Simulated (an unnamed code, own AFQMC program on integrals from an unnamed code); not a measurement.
# GeC (singlet): AFQMC on the coupled-cluster ladder at distance Ge1–C2 = 4.283 Å, cc-pVDZ, part 2 of 2

unnamed code, Gaussian basis, and an in-house AFQMC program on its integrals; all values are calculated; cc-pVDZ, frozen cores. Earlier steps stand in the parts before.

### Step 11. Phaseless AFQMC, single-determinant trial on RHF (settings varied)

It reads the integrals that the CCSD(T) run on this determinant wrote.

Command:

```bash
$ afqmc ham --method phaseless --trial hf --walkers 10 --populations 1 --least-time 40 --time-step 0.01 --steps-per-block 50 --equilibration-blocks 12 --max-blocks 40 --target-error 0.00136 --factor-cut 1e-05 --seed 9933 --taylor-order 4
```

Log:

```text
orbitals 26  electrons 4 4  factors 149 of 462
reference energy -2112.63822036 Eh
CCSD correlation -0.43261544 Eh in 22 cycles, weight of the determinant in the CISD state 0.3383
energy of the start -2112.638220 Eh
 block  time / (1/Eh)  mean weight  energy / Eh
     1     0.500  0.9994  -2112.746352
     2     1.000  1.0053  -2112.808991
     3     1.500  0.9989  -2112.823931
     4     2.000  1.0020  -2112.893172
     5     2.500  1.0057  -2112.930827
     6     3.000  1.0013  -2112.861805
     7     3.500  1.0010  -2112.881804
     8     4.000  1.0082  -2112.868920
     9     4.500  0.9904  -2112.855488
    10     5.000  0.9988  -2112.912652
    11     5.500  0.9983  -2112.888068
    12     6.000  1.0034  -2113.192912
    13     6.500  0.9864  -2113.391268
    14     7.000  0.9910  -2113.239571
    15     7.500  0.9944  -2113.033899
    16     8.000  1.0255  -2113.264039
    17     8.500  0.9966  -2113.327228
    18     9.000  0.9858  -2112.841528
    19     9.500  0.9917  -2112.851359
    20    10.000  0.9840  -2112.923815
    21    10.500  1.0024  -2112.959090
    22    11.000  0.9869  -2112.980414
    23    11.500  1.0104  -2112.942118
    24    12.000  1.0019  -2112.912932
    25    12.500  1.0019  -2112.888864
    26    13.000  0.9905  -2112.885568
    27    13.500  0.9849  -2112.787895
    28    14.000  1.0029  -2112.839338
    29    14.500  0.9819  -2112.748980
    30    15.000  0.9878  -2112.807038
    31    15.500  0.9923  -2112.748774
    32    16.000  0.9927  -2112.956969
    33    16.500  1.0144  -2112.865608
    34    17.000  1.0054  -2112.831012
    35    17.500  1.0041  -2113.015926
    36    18.000  1.0067  -2112.975148
    37    18.500  1.0131  -2113.223346
    38    19.000  0.9795  -2113.038512
    39    19.500  1.0077  -2113.217298
    40    20.000  1.0177  -2113.303838
    41    20.500  0.9903  -2113.202233
    42    21.000  1.0054  -2113.293923
    43    21.500  1.0198  -2113.711523
    44    22.000  0.9820  -2113.031060
    45    22.500  0.9889  -2112.960975
    46    23.000  1.0021  -2112.906801
    47    23.500  1.0017  -2112.930971
    48    24.000  0.9994  -2112.864321
    49    24.500  0.9860  -2113.129228
    50    25.000  0.9989  -2113.445221
    51    25.500  0.9960  -2112.811305
    52    26.000  1.0038  -2112.831029
blocks merged  error / Eh  count
     1  0.034813  40
     2  0.042848  20
     4  0.053808  10
energy -2113.023857 +/- 0.042848 Eh
```

Hardware: 1 thread of Arm Neoverse V2, shared host.

Energy -57498.3083 ± 1.1659 eV. The run doesn't count as converged. Caveats: constraint bias not in the error; error not settled; error above the target; large difference.

### Step 12. Phaseless AFQMC, single-determinant trial on RHF (settings varied)

It reads the integrals that the CCSD(T) run on this determinant wrote.

Command:

```bash
$ afqmc ham --method phaseless --trial hf --walkers 20 --populations 1 --least-time 40 --time-step 0.005 --steps-per-block 10 --equilibration-blocks 0 --max-blocks 30 --target-error 0.00136 --factor-cut 1e-05 --seed 141 --taylor-order 6
```

Log:

```text
orbitals 26  electrons 4 4  factors 149 of 462
reference energy -2112.63822036 Eh
CCSD correlation -0.43261544 Eh in 22 cycles, weight of the determinant in the CISD state 0.3383
energy of the start -2112.638220 Eh
 block  time / (1/Eh)  mean weight  energy / Eh
     1     0.050  1.0010  -2112.659215
     2     0.100  1.0002  -2112.679895
     3     0.150  0.9992  -2112.699786
     4     0.200  0.9995  -2112.708861
     5     0.250  1.0037  -2112.725012
     6     0.300  1.0024  -2112.726167
     7     0.350  1.0020  -2112.744545
     8     0.400  1.0018  -2112.743174
     9     0.450  1.0001  -2112.737853
    10     0.500  1.0010  -2112.733111
    11     0.550  1.0014  -2112.748135
    12     0.600  1.0030  -2112.763055
    13     0.650  1.0031  -2112.759292
    14     0.700  1.0009  -2112.750389
    15     0.750  1.0002  -2112.750424
    16     0.800  1.0036  -2112.760062
    17     0.850  1.0003  -2112.750121
    18     0.900  0.9975  -2112.751295
    19     0.950  0.9972  -2112.747657
    20     1.000  0.9989  -2112.769155
    21     1.050  1.0052  -2112.783025
    22     1.100  1.0031  -2112.780939
    23     1.150  1.0002  -2112.773164
    24     1.200  0.9994  -2112.778482
    25     1.250  1.0016  -2112.795243
    26     1.300  1.0036  -2112.780437
    27     1.350  0.9986  -2112.792935
    28     1.400  0.9968  -2112.810309
    29     1.450  1.0058  -2112.844262
    30     1.500  1.0025  -2112.838507
blocks merged  error / Eh  count
     1  0.007371  30
     2  0.010496  15
energy -2112.756170 +/- 0.007371 Eh
```

Energy -57491.0242 ± 0.2006 eV. The run doesn't count as converged. Caveats: constraint bias not in the error; error not settled; halves of the run differ; error above the target; large difference.

### Step 13. UHF

in.yaml

```yaml
crystal:
  periodic: [false, false, false]
  atoms:
    - {symbol: Ge, position_ang: [0.000000, 0.000000, 0.000000]}
    - {symbol: C, position_ang: [0.000000, 0.000000, 4.283000]}
basis:
  gaussian: {orbitals: cc-pVDZ}
magnetization: {spin_polarized: true, initial_magnetization: 0}
hamiltonian: {xc: hf}
output: {orbitals: {seedname: orbitals}}
```

Command:

```bash
$ dft run in.yaml --threads 1 --pin off --events-out ev --progress --plain --max-ram 1382MiB
```

Log (excerpt; [...] marks lines left out):

```text
Functional definition: HF
  name "HF"
  cite "Fock, Z. Phys. 61, 126 (1930) doi:10.1007/BF01340294"
  parent pbe
[...]
462 factors; integrals over basis functions are off by at most 3.1e-4 eV
[...]
mean field -57497.08516981 eV, -2112.9789070665 hartree, gradient 2.6e-6 eV, S^2 2.014990; 17 other end points of the search recorded, 0 dependent functions left out
reference -57497.08516981 eV, -2112.9789070665 hartree; 19, 19 occupied and 22, 22 virtual orbitals, 462 factors
Total energy: -57497.08516981 eV, -2112.9789070665 hartree
```

It took 7.5 s on 1 thread of Arm Neoverse V2, shared host.

From the report: ⟨S²⟩ of the determinant 2.015 (pure singlet: 0.00). The determinant is far from a pure spin state, so its energy mixes those of several spin states (harmless only where they are near-degenerate, as at dissociation).

### Step 14. CCSD(T) on UHF

in.yaml, as its differences from that of step 13:

```diff
@@ -8,3 +8,2 @@
 magnetization: {spin_polarized: true, initial_magnetization: 0}
-hamiltonian: {xc: hf}
-output: {orbitals: {seedname: orbitals}}
+correlation: {method: ccsd_t, electrons: outside_noble_gas, hamiltonian_folder: ham}
```

The command is unchanged.

Log (excerpt; [...] marks lines left out):

```text
Functional definition: HF
  name "HF"
  cite "Fock, Z. Phys. 61, 126 (1930) doi:10.1007/BF01340294"
  parent pbe
[...]
462 factors; integrals over basis functions are off by at most 3.1e-4 eV
[...]
mean field -57497.08516981 eV, -2112.9789070665 hartree, gradient 3.3e-10 eV, S^2 2.014990; 48 other end points of the search recorded, 0 dependent functions left out
determinant -57497.08516981 eV, -2112.9789070665 hartree, with singles and doubles -57500.60831691 eV, -2113.1083803341 hartree
determinant -57497.07919866 eV, -2112.9786876306 hartree, with singles and doubles -57500.60450821 eV, -2113.1082403670 hartree
determinant -57497.06523173 eV, -2112.9781743553 hartree, with singles and doubles -57500.59448182 eV, -2113.1078719040 hartree
determinant -57497.05871156 eV, -2112.9779347437 hartree, with singles and doubles -57500.58861120 eV, -2113.1076561628 hartree
[...]
determinant -57497.06523173 eV, -2112.9781743553 hartree, with singles and doubles -57500.59431820 eV, -2113.1078658913 hartree
determinant -57497.05871156 eV, -2112.9779347437 hartree, with singles and doubles -57500.58848370 eV, -2113.1076514772 hartree
determinant -57497.04592461 eV, -2112.9774648317 hartree, with singles and doubles -57500.57074924 eV, -2113.1069997480 hartree
determinant -57493.00060463 eV, -2112.8288020648 hartree, with singles and doubles -57497.78890807 eV, -2113.0047689703 hartree
15 core orbitals not correlated: weight in the atoms' cores, before any rotation towards them, 1.000 or more for the frozen orbitals, at most 0.000 for the correlated occupied ones
reference -57497.08516981 eV, -2112.9789070665 hartree; 4, 4 occupied and 22, 22 virtual orbitals, 462 factors
second order -2.50994621 eV of doubles, -0.00000000 eV of singles
cycle   1  -3.52297308 eV  change   -1.1e-6 eV  update   4.9e-6
perturbative correction -0.04559237 eV, -0.0016754887 hartree
Total energy: -57500.65373526 eV, -2113.1100494278 hartree
```

Run time: 38 s. Hardware: 1 thread of Arm Neoverse V2, shared host.

From the report: ⟨S²⟩ of the determinant 2.015 (pure singlet: 0.00); correlation -3.5686 eV; T1 0.007; largest double amplitude 0.12. The determinant is far from a pure spin state, so its energy mixes those of several spin states (harmless only where they are near-degenerate, as at dissociation).

This run also writes the integrals to the folder ham.

### Step 15. CCSDT(Q) on UHF

in.yaml, as its differences from that of step 14:

```diff
@@ -8,2 +8,2 @@
 magnetization: {spin_polarized: true, initial_magnetization: 0}
-correlation: {method: ccsd_t, electrons: outside_noble_gas, hamiltonian_folder: ham}
+correlation: {method: ccsdt_q, electrons: outside_noble_gas}
```

Launched as before.

Log (excerpt; [...] marks lines left out):

```text
Functional definition: HF
  name "HF"
  cite "Fock, Z. Phys. 61, 126 (1930) doi:10.1007/BF01340294"
  parent pbe
[...]
733 factors; integrals over basis functions are off by at most 1.8e-7 eV
[...]
mean field -57497.08519130 eV, -2112.9789078560 hartree, gradient 7.8e-9 eV, S^2 2.014990; 44 other end points of the search recorded, 0 dependent functions left out
determinant -57497.08519130 eV, -2112.9789078560 hartree, with singles and doubles -57500.60834734 eV, -2113.1083814525 hartree
determinant -57497.07921821 eV, -2112.9786883491 hartree, with singles and doubles -57500.60453768 eV, -2113.1082414501 hartree
determinant -57497.06525152 eV, -2112.9781750826 hartree, with singles and doubles -57500.59450986 eV, -2113.1078729345 hartree
determinant -57497.05873134 eV, -2112.9779354705 hartree, with singles and doubles -57500.58863882 eV, -2113.1076571779 hartree
[...]
determinant -57497.05873134 eV, -2112.9779354705 hartree, with singles and doubles -57500.58851117 eV, -2113.1076524867 hartree
determinant -57497.04594517 eV, -2112.9774655873 hartree, with singles and doubles -57500.57077912 eV, -2113.1070008458 hartree
determinant -57493.00067970 eV, -2112.8288048234 hartree, with singles and doubles -57497.78899189 eV, -2113.0047720510 hartree
15 core orbitals not correlated: weight in the atoms' cores, before any rotation towards them, 1.000 or more for the frozen orbitals, at most 0.000 for the correlated occupied ones
reference -57497.08519130 eV, -2112.9789078560 hartree; 4, 4 occupied and 22, 22 virtual orbitals, 733 factors
second order -2.50995543 eV of doubles, -0.00000000 eV of singles
cycle   1  -3.19325993 eV  change   -6.8e-1 eV  update   7.0e-2
[...]
cycle  28  -3.58540602 eV  change   -5.7e-9 eV  update   9.6e-7
perturbative correction -0.00192802 eV, -0.0000708535 hartree
Total energy: -57500.67252534 eV, -2113.1107399505 hartree
```

Wall time 55 s (1 thread of Arm Neoverse V2, shared host); peak memory 0.25 GiB.

From the report: ⟨S²⟩ of the determinant 2.015 (pure singlet: 0.00); correlation -3.5873 eV; T1 0.007; largest double amplitude 0.13. The determinant is far from a pure spin state, so its energy mixes those of several spin states (harmless only where they are near-degenerate, as at dissociation).

### Step 16. Phaseless AFQMC, CISD trial on UHF

It reads the integrals that the CCSD(T) run on this determinant wrote.

Command:

```bash
$ afqmc ham --method phaseless --trial cisd --walkers 70 --populations 1 --least-time 40 --time-step 0.005 --steps-per-block 50 --equilibration-blocks 40 --max-blocks 300 --target-error 0.00068 --factor-cut 1e-05 --start spin_pure --seed 3175 --release-times 0.24,0.51,0.99,1.62,2.4 --release-step 0.03 --release-every 4 --taylor-order 6
```

Log:

```text
orbitals 26  electrons 4 4  factors 149 of 462
reference energy -2112.97890707 Eh
CCSD correlation -0.12946684 Eh in 15 cycles, weight of the determinant in the CISD state 0.9064
energy of the start -2113.107989 Eh
 block  time / (1/Eh)  mean weight  energy / Eh
     1     0.250  1.0002  -2113.106991
     2     0.500  1.0000  -2113.106971
     3     0.750  0.9992  -2113.108019
     4     1.000  0.9990  -2113.108454
     5     1.250  1.0002  -2113.108833
     6     1.500  1.0006  -2113.109349
     7     1.750  1.0000  -2113.109219
     8     2.000  0.9993  -2113.109897
     9     2.250  0.9995  -2113.110926
    10     2.500  1.0009  -2113.111777
    11     2.750  1.0000  -2113.110731
    16     4.000  0.9984  -2113.109417
    21     5.250  1.0003  -2113.110804
    26     6.500  1.0009  -2113.112082
    31     7.750  0.9995  -2113.112309
    36     9.000  0.9997  -2113.111750
    41    10.250  0.9990  -2113.108046
    46    11.500  0.9998  -2113.110082
    51    12.750  1.0011  -2113.109966
    56    14.000  1.0013  -2113.110500
    61    15.250  1.0035  -2113.114994
    66    16.500  0.9974  -2113.108803
    71    17.750  1.0011  -2113.107798
    76    19.000  0.9996  -2113.107815
    81    20.250  1.0028  -2113.111957
    86    21.500  1.0000  -2113.110382
    91    22.750  0.9994  -2113.110252
    96    24.000  0.9988  -2113.110801
   101    25.250  0.9995  -2113.108948
   106    26.500  1.0014  -2113.108639
   111    27.750  1.0001  -2113.109390
   116    29.000  1.0013  -2113.108757
   121    30.250  1.0008  -2113.108949
   126    31.500  1.0006  -2113.108256
   131    32.750  0.9998  -2113.109431
   136    34.000  0.9997  -2113.110163
   141    35.250  1.0011  -2113.108219
   146    36.500  0.9989  -2113.107973
   151    37.750  1.0016  -2113.106990
   156    39.000  0.9976  -2113.109311
   161    40.250  1.0019  -2113.108822
   166    41.500  1.0006  -2113.109795
   171    42.750  0.9992  -2113.109053
   176    44.000  0.9999  -2113.109561
   181    45.250  0.9996  -2113.108308
   186    46.500  1.0000  -2113.107675
   191    47.750  0.9994  -2113.107804
   196    49.000  1.0007  -2113.108685
blocks merged  error / Eh  count
     1  0.000103  160
     2  0.000126  80
     4  0.000158  40
     8  0.000197  20
    16  0.000180  10
released: time / (1/Eh)  energy / Eh  error  mean overlap
  0.24  -2113.109791  0.000172  1.0032
  0.51  -2113.110248  0.000158  0.9892
  0.99  -2113.110092  0.000146  1.0094
  1.62  -2113.110491  0.000197  1.0088
  2.40  -2113.110963  0.000248  0.9921
energy -2113.109406 +/- 0.000197 Eh
```

Hardware: 1 thread of Arm Neoverse V2, shared host.

Energy -57500.6362 ± 0.0054 eV. Caveats: constraint bias not in the error.

### Step 17. Phaseless AFQMC, single-determinant trial on UHF (settings varied)

It reads the integrals that the CCSD(T) run on this determinant wrote.

Command:

```bash
$ afqmc ham --method phaseless --trial hf --walkers 10 --populations 1 --least-time 40 --time-step 0.01 --steps-per-block 50 --equilibration-blocks 12 --max-blocks 40 --target-error 0.00136 --factor-cut 1e-05 --start determinant --seed 9933 --taylor-order 4
```

Log:

```text
orbitals 26  electrons 4 4  factors 149 of 462
reference energy -2112.97890707 Eh
CCSD correlation -0.12946684 Eh in 15 cycles, weight of the determinant in the CISD state 0.9064
energy of the start -2112.978907 Eh
 block  time / (1/Eh)  mean weight  energy / Eh
     1     0.500  0.9972  -2113.045550
     2     1.000  1.0032  -2113.049188
     3     1.500  0.9980  -2113.052548
     4     2.000  0.9962  -2113.094315
     5     2.500  1.0062  -2113.131118
     6     3.000  1.0009  -2113.153457
     7     3.500  0.9998  -2113.120612
     8     4.000  1.0016  -2113.101898
     9     4.500  0.9981  -2113.089838
    10     5.000  0.9984  -2113.104098
    11     5.500  0.9929  -2113.112433
    12     6.000  1.0025  -2113.108896
    13     6.500  0.9912  -2113.148631
    14     7.000  0.9986  -2113.055861
    15     7.500  0.9997  -2113.081435
    16     8.000  0.9950  -2113.105765
    17     8.500  0.9966  -2113.145932
    18     9.000  0.9979  -2113.104717
    19     9.500  0.9937  -2113.128306
    20    10.000  0.9956  -2113.125764
    21    10.500  1.0048  -2113.115303
    22    11.000  0.9972  -2113.098359
    23    11.500  0.9973  -2113.094382
    24    12.000  1.0034  -2113.144213
    25    12.500  1.0042  -2113.140374
    26    13.000  1.0025  -2113.178431
    27    13.500  0.9906  -2113.121261
    28    14.000  1.0106  -2113.076928
    29    14.500  0.9914  -2113.113899
    30    15.000  0.9875  -2113.079248
    31    15.500  1.0031  -2113.057899
    32    16.000  1.0056  -2113.109484
    33    16.500  1.0091  -2113.088440
    34    17.000  0.9978  -2113.098630
    35    17.500  1.0123  -2113.185557
    36    18.000  0.9993  -2113.126783
    37    18.500  1.0133  -2113.186710
    38    19.000  0.9973  -2113.075166
    39    19.500  1.0026  -2113.120999
    40    20.000  1.0018  -2113.145262
    41    20.500  0.9941  -2113.141717
    42    21.000  1.0097  -2113.139525
    43    21.500  1.0068  -2113.135458
    44    22.000  0.9939  -2113.099680
    45    22.500  0.9981  -2113.092204
    46    23.000  1.0148  -2113.091622
    47    23.500  1.0019  -2113.082115
    48    24.000  1.0019  -2113.084727
    49    24.500  0.9014  -2113.076729
    50    25.000  1.0072  -2113.100147
    51    25.500  1.0121  -2113.099985
    52    26.000  0.9901  -2113.072857
blocks merged  error / Eh  count
     1  0.005167  40
     2  0.005324  20
     4  0.005983  10
energy -2113.111894 +/- 0.005324 Eh
```

Energy -57500.7039 ± 0.1449 eV. The run doesn't count as converged. Caveats: constraint bias not in the error; error not settled; error above the target.

### Step 18. Phaseless AFQMC, single-determinant trial on UHF (settings varied)

It reads the integrals that the CCSD(T) run on this determinant wrote.

Command:

```bash
$ afqmc ham --method phaseless --trial hf --walkers 20 --populations 1 --least-time 40 --time-step 0.005 --steps-per-block 10 --equilibration-blocks 0 --max-blocks 30 --target-error 0.00136 --factor-cut 1e-05 --start determinant --seed 141 --taylor-order 6
```

Log:

```text
orbitals 26  electrons 4 4  factors 149 of 462
reference energy -2112.97890707 Eh
CCSD correlation -0.12946684 Eh in 15 cycles, weight of the determinant in the CISD state 0.9064
energy of the start -2112.978907 Eh
 block  time / (1/Eh)  mean weight  energy / Eh
     1     0.050  0.9999  -2112.989640
     2     0.100  1.0008  -2113.000581
     3     0.150  0.9997  -2113.011377
     4     0.200  0.9986  -2113.013164
     5     0.250  1.0024  -2113.022405
     6     0.300  1.0018  -2113.023848
     7     0.350  1.0036  -2113.032652
     8     0.400  1.0016  -2113.031209
     9     0.450  0.9993  -2113.034272
    10     0.500  1.0008  -2113.029697
    11     0.550  1.0004  -2113.027438
    12     0.600  1.0033  -2113.032326
    13     0.650  1.0016  -2113.036499
    14     0.700  1.0021  -2113.037241
    15     0.750  0.9990  -2113.038444
    16     0.800  1.0019  -2113.047543
    17     0.850  1.0004  -2113.051508
    18     0.900  0.9980  -2113.054745
    19     0.950  0.9972  -2113.047337
    20     1.000  0.9994  -2113.052687
    21     1.050  1.0026  -2113.062699
    22     1.100  1.0012  -2113.064434
    23     1.150  1.0000  -2113.066735
    24     1.200  0.9998  -2113.062881
    25     1.250  1.0010  -2113.067191
    26     1.300  1.0025  -2113.070549
    27     1.350  0.9988  -2113.067884
    28     1.400  0.9985  -2113.063888
    29     1.450  1.0038  -2113.074548
    30     1.500  0.9999  -2113.074890
blocks merged  error / Eh  count
     1  0.004130  30
     2  0.005910  15
energy -2113.043011 +/- 0.004130 Eh
```

Energy -57498.8295 ± 0.1124 eV. The run doesn't count as converged. Caveats: constraint bias not in the error; error not settled; halves of the run differ; error above the target.

### Step 19. AFQMC on the ladder

On the UHF determinant, counted from CCSDT(Q) (a yardstick, not exact):

```
                                              level  energy (eV)  from CCSDT(Q) (kcal/mol)  statistical error (kcal/mol)
                                                 HF  -57497.0852                    +82.73                                    
                                                MP2  -57499.5951                    +24.85                                    
                                               CCSD  -57500.6081                     +1.48                                    
                                            CCSD(T)  -57500.6537                     +0.43                                    
                                           CCSDT(Q)  -57500.6725                      0.00                                    
Phaseless AFQMC, CISD trial, step 0.005, 70 walkers  -57500.6362                     +0.84                          0.12
```

The functionals' totals stand on their own zeros and serve differences with other points: PBE -57534.851 eV; r2SCAN -57544.000 eV; PBE0 -57536.538 eV; B3LYP -57546.414 eV; wB97M-V -57541.736 eV; B2PLYP -57532.877 eV.

### Step 20. Results

The summary covers parts 1 to 2.

| quantity | value |
| --- | --- |
| CCSD(T) on UHF from CCSDT(Q) | +0.43 kcal/mol |
| Phaseless AFQMC, CISD trial on UHF from CCSDT(Q) | +0.84 ± 0.12 kcal/mol |

**Reading.** On UHF the phaseless walk with the CISD trial lies +0.84 kcal/mol from CCSDT(Q), 7 times its error bar. Error bars are statistical and leave out the constraint, the time step and what remains of the start.
